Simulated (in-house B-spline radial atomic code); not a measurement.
# Rn⁹⁺: ionisation energy by several methods

Aim: the ionisation energy of Rn⁹⁺ by several methods, each as the difference of two self-consistent energies (Rn⁹⁺ and the next ion, [Xe] 4f14 5d8).

Program: in-house B-spline radial atomic code version 1. Level of theory: Dirac-Coulomb, several functionals; spherical all-electron atom at the radial basis limit. These are calculated values, not measurements, unless marked.

## Step 1: What is computed

```
element       : radon (Z = 86)
charge        : +9
electrons     : 77
configuration : [Xe] 4f14 5d9
nucleus       : Fermi, rms radius 5.691 fm
```

The outer shells:

[Xe] 4f14 5d9
```
[Xe] core
4f [↑↓][↑↓][↑↓][↑↓][↑↓][↑↓][↑↓]
5d [↑↓][↑↓][↑↓][↑↓][↑ ]
```

The boxes only draw the filling; these runs are spin-restricted and spherical.

## Step 2: PBE, a GGA

Settings, as recorded:

```ini
Z = 86
electrons = 77.0
configuration = [Xe] 4f14 5d9
hamiltonian = dirac
method = pbe,pbe
spin_polarised = False
nucleus = fermi
rms_radius = 5.6915
mass_number = 222
atomic_mass = 222.017576017
speed_of_light = 137.035999084
```

From the run's result record (rounded, not every field):

```text
{
  "status": "converged",
  "scf [iteration, energy, orbital gradient]": [
    [1, -23578.5717095, 1.11],
    [2, -23587.3821655, 0.477],
    [3, -23590.9870301, 0.106],
    [4, -23591.1168104, 0.0318],
    [5, -23591.131646, 0.0117],
    [6, -23591.1334014, 0.000807],
    [7, -23591.1334099, 0.00046],
    [8, -23591.1334131, 4.48e-06],
    [9, -23591.1334131, 4.99e-07]
  ],
  "energy [hartree]": {"total": -23591.1334131, "kinetic": 27947.1534365, "nuclear": -59735.4540201, "coulomb": 8617.11833476, "xc": -419.951164248},
  "breit [hartree]": {"gaunt": 32.89762, "retardation": -3.485252, "frequency_dependence": -0.7083161},
  "qed [hartree]": {"self_energy": 25.5022, "uehling": -5.765498, "wichmann_kroll": 0.2826505},
  "recoil [hartree]": 0.03413949,
  "total_with_corrections [hartree]": -23542.3758666,
  "orbitals [hartree, bohr; first row names the columns]": [
    ["name", "occ", "eps", "<r>", "<r^2>", "<1/r>", "r_max", "density_at_nucleus", "small_component", "breit_shift", "self_energy", "hyperfine_A/g_I (MHz)"],
    ["1s1/2", 2.0, -3619.3029, 0.015046, 0.00031544, 109.18, 0.0091268, 1368600.0, 0.10891, 14.858, 9.8502, 318570000.0],
    ["2s1/2", 2.0, -662.37149, 0.062531, 0.0046981, 27.237, 0.053659, 219300.0, 0.025345, 2.0094, 1.5679, 47482000.0],
    ["2p1/2", 2.0, -637.82946, 0.051025, 0.0032776, 27.205, 0.038893, 20063.0, 0.025479, 3.1737, 0.17934, 15576000.0],
    ["2p3/2", 4.0, -536.74684, 0.060451, 0.0044517, 21.083, 0.047076, "-", 0.022081, 2.0601, 0.2037, 1276000.0],
    ["3s1/2", 2.0, -165.99074, 0.16256, 0.030385, 9.9684, 0.15107, 51334.0, 0.0086049, 0.47278, 0.37071, 10990000.0],
    ["3p1/2", 2.0, -154.77357, 0.15323, 0.027467, 9.8825, 0.14034, 5282.8, 0.0085603, 0.70663, 0.055738, 3661400.0],
    ["3p3/2", 4.0, -131.90945, 0.17032, 0.033704, 8.2742, 0.15674, "-", 0.0075677, 0.46554, 0.055843, 299330.0],
    ["3d3/2", 4.0, -113.56965, 0.14748, 0.025528, 8.176, 0.12124, "-", 0.0074573, 0.40521, -0.0010323, 157550.0],
    ["3d5/2", 6.0, -108.78171, 0.15261, 0.027206, 7.8303, 0.12567, "-", 0.0071985, 0.31841, 0.010078, 60001.0],
    ["4s1/2", 2.0, -43.14251, 0.35642, 0.14353, 4.2542, 0.33801, 13575.0, 0.0030305, 0.12862, 0.09754, 2898300.0],
    ["4p1/2", 2.0, -38.181495, 0.35615, 0.14447, 4.1463, 0.33469, 1386.5, 0.002934, 0.1816, 0.014111, 937540.0],
    ["4p3/2", 4.0, -32.429785, 0.39128, 0.17395, 3.5919, 0.36731, "-", 0.0025522, 0.11576, 0.013882, 75356.0],
    ["4d3/2", 4.0, -24.368619, 0.39202, 0.17731, 3.4031, 0.3568, "-", 0.0023476, 0.090058, 7.2496e-06, 35935.0],
    ["4d5/2", 6.0, -23.295946, 0.40295, 0.18711, 3.2822, 0.36648, "-", 0.0022516, 0.069509, 0.0024586, 13569.0],
    ["5s1/2", 2.0, -11.97519, 0.76437, 0.65296, 1.8346, 0.71907, 3193.0, 0.00089667, 0.031057, 0.022915, 681300.0],
    ["5p1/2", 2.0, -10.158969, 0.80272, 0.72308, 1.7237, 0.74626, 302.84, 0.00081186, 0.039613, 0.0030567, 203630.0],
    ["5p3/2", 4.0, -8.9221645, 0.88026, 0.86845, 1.5274, 0.81799, "-", 0.0006942, 0.024617, 0.0029653, 16145.0],
    ["4f5/2", 6.0, -12.77303, 0.40333, 0.1925, 2.98, 0.31841, "-", 0.001903, 0.04328, -0.00049178, 6374.8],
    ["4f7/2", 8.0, -12.513164, 0.40905, 0.19788, 2.9343, 0.32276, "-", 0.001864, 0.034269, 0.00039314, 3393.0],
    ["5d3/2", 3.6, -6.2528665, 1.0043, 1.1407, 1.3097, 0.9053, "-", 0.00053126, 0.014911, 8.2147e-06, 6146.1],
    ["5d5/2", 5.4, -6.0711418, 1.0305, 1.2003, 1.2702, 0.92936, "-", 0.00050778, 0.011352, 0.00042456, 2314.7]
  ],
  "sum_r [bohr^k]": {"-1": 694.6853, "1": 31.82122, "2": 23.2058},
  "density_at_nucleus [bohr^-3]": 3366124.0,
  "radius_at_0.001 [bohr]": 2.399,
  "radius_enclosing [bohr]": {"0.5": 0.3122, "0.9": 0.9372, "0.99": 1.541},
  "slater [hartree]": {
    "F0(5p1/2,5p1/2)": 1.1181,
    "F0(5p1/2,5p3/2)": 1.0641,
    "G2(5p1/2,5p3/2)": 0.55369,
    "F0(5p1/2,5d3/2)": 0.98372,
    "G1(5p1/2,5d3/2)": 0.60076,
    "F0(5p1/2,5d5/2)": 0.96699,
    "G3(5p1/2,5d5/2)": 0.3593,
    "F0(5p3/2,5p3/2)": 1.0197,
    "F2(5p3/2,5p3/2)": 0.55233,
    "F0(5p3/2,5d3/2)": 0.95001,
    "F2(5p3/2,5d3/2)": 0.50297,
    "G1(5p3/2,5d3/2)": 0.6345,
    "G3(5p3/2,5d3/2)": 0.40039,
    "F0(5p3/2,5d5/2)": 0.93546,
    "F2(5p3/2,5d5/2)": 0.49183,
    "G1(5p3/2,5d5/2)": 0.61423,
    "G3(5p3/2,5d5/2)": 0.38744,
    "F0(5d3/2,5d3/2)": 0.8947,
    "F2(5d3/2,5d3/2)": 0.47749,
    "F0(5d3/2,5d5/2)": 0.88302,
    "F2(5d3/2,5d5/2)": 0.47116,
    "G2(5d3/2,5d5/2)": 0.47017,
    "G4(5d3/2,5d5/2)": 0.32014,
    "F0(5d5/2,5d5/2)": 0.87194,
    "F2(5d5/2,5d5/2)": 0.46588,
    "F4(5d5/2,5d5/2)": 0.31719
  },
  "ionisation_energy [hartree]": 6.5331737,
  "ionisation_energy_with_corrections [hartree]": 6.53179343
}
```

It took 2.1 s on 1 thread, shared host.

The run also solves the next ion with the same method; the record keeps the difference, ionisation_energy. radius_at_0.001 is where the density falls to 0.001 electrons per bohr³.

Radial density 4πr²n(r) and radial functions P(r) = rR(r):

```
r (bohr)      4πr²n    5p3/2    5d5/2
 0.00148      27.40   0.0046   0.0000
 0.00222      45.41   0.0095   0.0001
 0.00335      70.98   0.0198   0.0003
 0.00506      100.7   0.0402   0.0010
 0.00763      124.0   0.0781   0.0031
  0.0115      127.6   0.1428   0.0094
  0.0173      115.5   0.2361   0.0264
  0.0261      122.6   0.3326   0.0691
  0.0394      158.0   0.3420   0.1601
  0.0594      151.2   0.1268   0.3055
  0.0896      132.5  -0.3016   0.4228
   0.135      155.2  -0.4788   0.2855
   0.204      98.59   0.1181  -0.2348
   0.307      106.8   0.7223  -0.6162
   0.463      67.87  -0.0080  -0.1058
   0.698      31.70  -1.1606   0.8724
    1.05      18.79  -1.0396   1.0995
    1.59      2.904  -0.3059   0.5277
    2.39    0.07575  -0.0268   0.0940
    3.61  0.0001140  -0.0004   0.0038
```

On the record's full grid the radial density has clear maxima near r = 0.0094, 0.048, 0.14, 0.31 bohr.

X-ray form factor of the spherical density:

```csv
sinθ/λ (1/Å),f (electrons)
0,77.000
0.1,75.333
0.2,70.815
0.3,64.613
0.4,57.997
0.6,46.582
0.8,38.465
1,32.400
1.4,23.389
1.8,17.864
2.5,13.388
4,7.685
6,4.704
```

## Step 3: AM05, a GGA

Changes to the settings of step 2:

```diff
@@ -4,3 +4,3 @@
 hamiltonian = dirac
-method = pbe,pbe
+method = am05
 spin_polarised = False
```

Results of the run:

```text
{
  "status": "converged",
  "iterations": 9,
  "energy [hartree]": {"total": -23579.3557012, "kinetic": 27926.0283696, "nuclear": -59713.5180211, "coulomb": 8616.2069857, "xc": -408.073035385},
  "breit [hartree]": {"gaunt": 32.87014, "retardation": -3.483605, "frequency_dependence": -0.707376},
  "qed [hartree]": {"self_energy": 25.46254, "uehling": -5.754913, "wichmann_kroll": 0.2822218},
  "recoil [hartree]": 0.03411575,
  "total_with_corrections [hartree]": -23530.6525869,
  "orbitals [hartree, bohr; first row names the columns]": [
    ["name", "occ", "eps", "<r>"],
    ["1s1/2", 2.0, -3616.7293, 0.015055],
    ["2s1/2", 2.0, -661.97584, 0.062562],
    ["2p1/2", 2.0, -637.56689, 0.051044],
    ["2p3/2", 4.0, -536.60531, 0.060465],
    ["3s1/2", 2.0, -165.88363, 0.16266],
    ["3p1/2", 2.0, -154.71094, 0.1533],
    ["3p3/2", 4.0, -131.87749, 0.17039],
    ["3d3/2", 4.0, -113.56589, 0.14752],
    ["3d5/2", 6.0, -108.78026, 0.15265],
    ["4s1/2", 2.0, -43.088736, 0.35663],
    ["4p1/2", 2.0, -38.150102, 0.35627],
    ["4p3/2", 4.0, -32.397372, 0.39158],
    ["4d3/2", 4.0, -24.359393, 0.39217],
    ["4d5/2", 6.0, -23.286129, 0.40316],
    ["5s1/2", 2.0, -11.978443, 0.76401],
    ["5p1/2", 2.0, -10.165467, 0.80217],
    ["5p3/2", 4.0, -8.9207146, 0.88024],
    ["4f5/2", 6.0, -12.780864, 0.40335],
    ["4f7/2", 8.0, -12.520816, 0.40909],
    ["5d3/2", 3.6, -6.255047, 1.0036],
    ["5d5/2", 5.4, -6.0721345, 1.0298]
  ],
  "sum_r [bohr^k]": {"-1": 694.43, "1": 31.81879, "2": 23.19379},
  "ionisation_energy [hartree]": 6.53484831,
  "ionisation_energy_with_corrections [hartree]": 6.53344881
}
```

Wall time 2.1 s (1 thread, shared host).

## Step 4: BP86, a GGA

Changes to the settings of step 3:

```diff
@@ -4,3 +4,3 @@
 hamiltonian = dirac
-method = am05
+method = b88,p86
 spin_polarised = False
```

Results of the run:

```text
{
  "status": "converged",
  "iterations": 9,
  "energy [hartree]": {"total": -23593.6223751, "kinetic": 27950.2960722, "nuclear": -59739.159132, "coulomb": 8617.70668184, "xc": -422.465997033},
  "breit [hartree]": {"gaunt": 32.9032, "retardation": -3.485971, "frequency_dependence": -0.7085324},
  "qed [hartree]": {"self_energy": 25.50476, "uehling": -5.76614, "wichmann_kroll": 0.2826774},
  "recoil [hartree]": 0.03414178,
  "total_with_corrections [hartree]": -23544.8582363,
  "orbitals [hartree, bohr; first row names the columns]": [
    ["name", "occ", "eps", "<r>"],
    ["1s1/2", 2.0, -3619.7006, 0.015046],
    ["2s1/2", 2.0, -662.43616, 0.062527],
    ["2p1/2", 2.0, -637.92617, 0.051019],
    ["2p3/2", 4.0, -536.80931, 0.060446],
    ["3s1/2", 2.0, -166.01198, 0.16255],
    ["3p1/2", 2.0, -154.80023, 0.15322],
    ["3p3/2", 4.0, -131.92981, 0.17031],
    ["3d3/2", 4.0, -113.58228, 0.14748],
    ["3d5/2", 6.0, -108.79366, 0.15261],
    ["4s1/2", 2.0, -43.148775, 0.35641],
    ["4p1/2", 2.0, -38.189142, 0.35613],
    ["4p3/2", 4.0, -32.435934, 0.39127],
    ["4d3/2", 4.0, -24.3732, 0.39202],
    ["4d5/2", 6.0, -23.30042, 0.40297],
    ["5s1/2", 2.0, -11.980029, 0.76422],
    ["5p1/2", 2.0, -10.16361, 0.80258],
    ["5p3/2", 4.0, -8.9254807, 0.88023],
    ["4f5/2", 6.0, -12.777749, 0.40333],
    ["4f7/2", 8.0, -12.51785, 0.40905],
    ["5d3/2", 3.6, -6.2556904, 1.0038],
    ["5d5/2", 5.4, -6.0737736, 1.0298]
  ],
  "sum_r [bohr^k]": {"-1": 694.7285, "1": 31.81509, "2": 23.18823},
  "ionisation_energy [hartree]": 6.53595823,
  "ionisation_energy_with_corrections [hartree]": 6.53456571
}
```

Wall time 2.1 s (1 thread, shared host).

## Step 5: relativistic LDA

Changes to the settings of step 4:

```diff
@@ -4,3 +4,3 @@
 hamiltonian = dirac
-method = b88,p86
+method = lda_x_rel,vwn
 spin_polarised = False
```

Results of the run:

```text
{
  "status": "converged",
  "iterations": 9,
  "energy [hartree]": {"total": -23526.163303, "kinetic": 27746.6170882, "nuclear": -59520.8321747, "coulomb": 8602.24058183, "xc": -354.188798238},
  "qed [hartree]": {"self_energy": 25.22383, "uehling": -5.692103, "wichmann_kroll": 0.2794295},
  "recoil [hartree]": 0.03410443,
  "orbitals [hartree, bohr; first row names the columns]": [
    ["name", "occ", "eps", "<r>"],
    ["1s1/2", 2.0, -3592.1349, 0.015121],
    ["2s1/2", 2.0, -658.15493, 0.062808],
    ["2p1/2", 2.0, -634.1493, 0.051253],
    ["2p3/2", 4.0, -534.54969, 0.060624],
    ["3s1/2", 2.0, -165.06835, 0.16318],
    ["3p1/2", 2.0, -154.03629, 0.15375],
    ["3p3/2", 4.0, -131.48045, 0.17075],
    ["3d3/2", 4.0, -113.36796, 0.14773],
    ["3d5/2", 6.0, -108.61431, 0.15285],
    ["4s1/2", 2.0, -42.89865, 0.35764],
    ["4p1/2", 2.0, -38.008429, 0.35717],
    ["4p3/2", 4.0, -32.320776, 0.39233],
    ["4d3/2", 4.0, -24.342708, 0.39262],
    ["4d5/2", 6.0, -23.275813, 0.40358],
    ["5s1/2", 2.0, -11.948528, 0.76545],
    ["5p1/2", 2.0, -10.147822, 0.80344],
    ["5p3/2", 4.0, -8.9124268, 0.88143],
    ["4f5/2", 6.0, -12.809049, 0.40337],
    ["4f7/2", 8.0, -12.549389, 0.40909],
    ["5d3/2", 3.6, -6.2605258, 1.0051],
    ["5d5/2", 5.4, -6.0784108, 1.0315]
  ],
  "sum_r [bohr^k]": {"-1": 692.1883, "1": 31.86191, "2": 23.2633},
  "ionisation_energy [hartree]": 6.5405807
}
```

Wall time 2 s (1 thread, shared host).

## Step 6: OLYP, a GGA

Changes to the settings of step 5:

```diff
@@ -4,3 +4,3 @@
 hamiltonian = dirac
-method = lda_x_rel,vwn
+method = optx,lyp
 spin_polarised = False
```

Results of the run:

```text
{
  "status": "converged",
  "iterations": 9,
  "energy [hartree]": {"total": -23599.0814527, "kinetic": 27954.6749582, "nuclear": -59750.4556428, "coulomb": 8624.83299534, "xc": -428.133763484},
  "breit [hartree]": {"gaunt": 32.90636, "retardation": -3.487238, "frequency_dependence": -0.7082673},
  "qed [hartree]": {"self_energy": 25.49539, "uehling": -5.763536, "wichmann_kroll": 0.2825592},
  "recoil [hartree]": 0.03413939,
  "total_with_corrections [hartree]": -23550.322052,
  "orbitals [hartree, bohr; first row names the columns]": [
    ["name", "occ", "eps", "<r>"],
    ["1s1/2", 2.0, -3619.0131, 0.015048],
    ["2s1/2", 2.0, -662.65117, 0.062532],
    ["2p1/2", 2.0, -638.13408, 0.051027],
    ["2p3/2", 4.0, -537.07705, 0.060447],
    ["3s1/2", 2.0, -166.13455, 0.16255],
    ["3p1/2", 2.0, -154.93016, 0.15321],
    ["3p3/2", 4.0, -132.06388, 0.17029],
    ["3d3/2", 4.0, -113.76, 0.14742],
    ["3d5/2", 6.0, -108.96547, 0.15255],
    ["4s1/2", 2.0, -43.201701, 0.35632],
    ["4p1/2", 2.0, -38.247244, 0.35599],
    ["4p3/2", 4.0, -32.487102, 0.39115],
    ["4d3/2", 4.0, -24.437757, 0.3917],
    ["4d5/2", 6.0, -23.36195, 0.40265],
    ["5s1/2", 2.0, -12.009506, 0.7637],
    ["5p1/2", 2.0, -10.192987, 0.80166],
    ["5p3/2", 4.0, -8.9506394, 0.87883],
    ["4f5/2", 6.0, -12.839851, 0.40268],
    ["4f7/2", 8.0, -12.578716, 0.4084],
    ["5d3/2", 3.6, -6.2768226, 1.001],
    ["5d5/2", 5.4, -6.0932735, 1.0272]
  ],
  "sum_r [bohr^k]": {"-1": 694.8598, "1": 31.7683, "2": 23.10855},
  "ionisation_energy [hartree]": 6.55691868,
  "ionisation_energy_with_corrections [hartree]": 6.55553646
}
```

It took 2 s on 1 thread, shared host.

## Step 7: PW91, a GGA

Changes to the settings of step 6:

```diff
@@ -4,3 +4,3 @@
 hamiltonian = dirac
-method = optx,lyp
+method = pw91,pw91
 spin_polarised = False
```

Results of the run:

```text
{
  "status": "converged",
  "iterations": 9,
  "energy [hartree]": {"total": -23593.1627457, "kinetic": 27949.5322081, "nuclear": -59738.2656357, "coulomb": 8617.57022781, "xc": -421.999545877},
  "breit [hartree]": {"gaunt": 32.90214, "retardation": -3.485933, "frequency_dependence": -0.7084699},
  "qed [hartree]": {"self_energy": 25.50304, "uehling": -5.765676, "wichmann_kroll": 0.2826603},
  "recoil [hartree]": 0.03414032,
  "total_with_corrections [hartree]": -23544.4008521,
  "orbitals [hartree, bohr; first row names the columns]": [
    ["name", "occ", "eps", "<r>"],
    ["1s1/2", 2.0, -3619.5746, 0.015046],
    ["2s1/2", 2.0, -662.43165, 0.062529],
    ["2p1/2", 2.0, -637.92148, 0.051021],
    ["2p3/2", 4.0, -536.81419, 0.060447],
    ["3s1/2", 2.0, -166.00705, 0.16256],
    ["3p1/2", 2.0, -154.79827, 0.15322],
    ["3p3/2", 4.0, -131.92906, 0.17031],
    ["3d3/2", 4.0, -113.58844, 0.14748],
    ["3d5/2", 6.0, -108.79941, 0.15261],
    ["4s1/2", 2.0, -43.146018, 0.35642],
    ["4p1/2", 2.0, -38.188248, 0.35614],
    ["4p3/2", 4.0, -32.434236, 0.39129],
    ["4d3/2", 4.0, -24.37449, 0.39201],
    ["4d5/2", 6.0, -23.301474, 0.40296],
    ["5s1/2", 2.0, -11.980607, 0.76418],
    ["5p1/2", 2.0, -10.164446, 0.80249],
    ["5p3/2", 4.0, -8.9255272, 0.88017],
    ["4f5/2", 6.0, -12.779323, 0.40331],
    ["4f7/2", 8.0, -12.519379, 0.40903],
    ["5d3/2", 3.6, -6.2563073, 1.0044],
    ["5d5/2", 5.4, -6.0743987, 1.0307]
  ],
  "sum_r [bohr^k]": {"-1": 694.718, "1": 31.82113, "2": 23.20872},
  "ionisation_energy [hartree]": 6.5365603,
  "ionisation_energy_with_corrections [hartree]": 6.53517364
}
```

It took 2.1 s on 1 thread, shared host.

## Step 8: Results

| method | rung | total energy (hartree) | ΔSCF (eV) | −ε highest (eV) | ΔSCF less tabulated (eV) |
| --- | --- | --- | --- | --- | --- |
| relativistic LDA | LDA | -23526.1633 | 177.98 | 165.40 (5d5/2) | +4.08 |
| PBE | GGA | -23591.1334 | 177.78 | 165.20 (5d5/2) | +3.88 |
| AM05 | GGA | -23579.3557 | 177.82 | 165.23 (5d5/2) | +3.92 |
| BP86 | GGA | -23593.6224 | 177.85 | 165.28 (5d5/2) | +3.95 |
| OLYP | GGA | -23599.0815 | 178.42 | 165.81 (5d5/2) | +4.52 |
| PW91 | GGA | -23593.1627 | 177.87 | 165.29 (5d5/2) | +3.97 |

Against the tabulated ionisation energy, 173.9 ± 2.2 eV (tabulated theoretical; NIST Atomic Spectra Database), the best here is PBE (+3.88 eV) and the worst OLYP (+4.52 eV, or 2.6 %). All methods miss on the same side by much the same amount, which points to something that they share. Open shells are averaged (over orientations, and over spins where the run is restricted), while tables refer to the lowest levels. For the semilocal functionals minus the highest level recovers only 93 % of their own ΔSCF value, a mark of self-interaction.

What each method cost (CPU seconds, one thread, shared host; runs marked * also made radial tables):

| method | CPU time | miss (eV) |
| --- | --- | --- |
| relativistic LDA | 2 s | +4.08 |
| OLYP | 2 s | +4.52 |
| BP86 | 2.1 s | +3.95 |
| PW91 | 2.1 s | +3.97 |
| AM05* | 2.1 s | +3.92 |
| PBE* | 2.1 s | +3.88 |
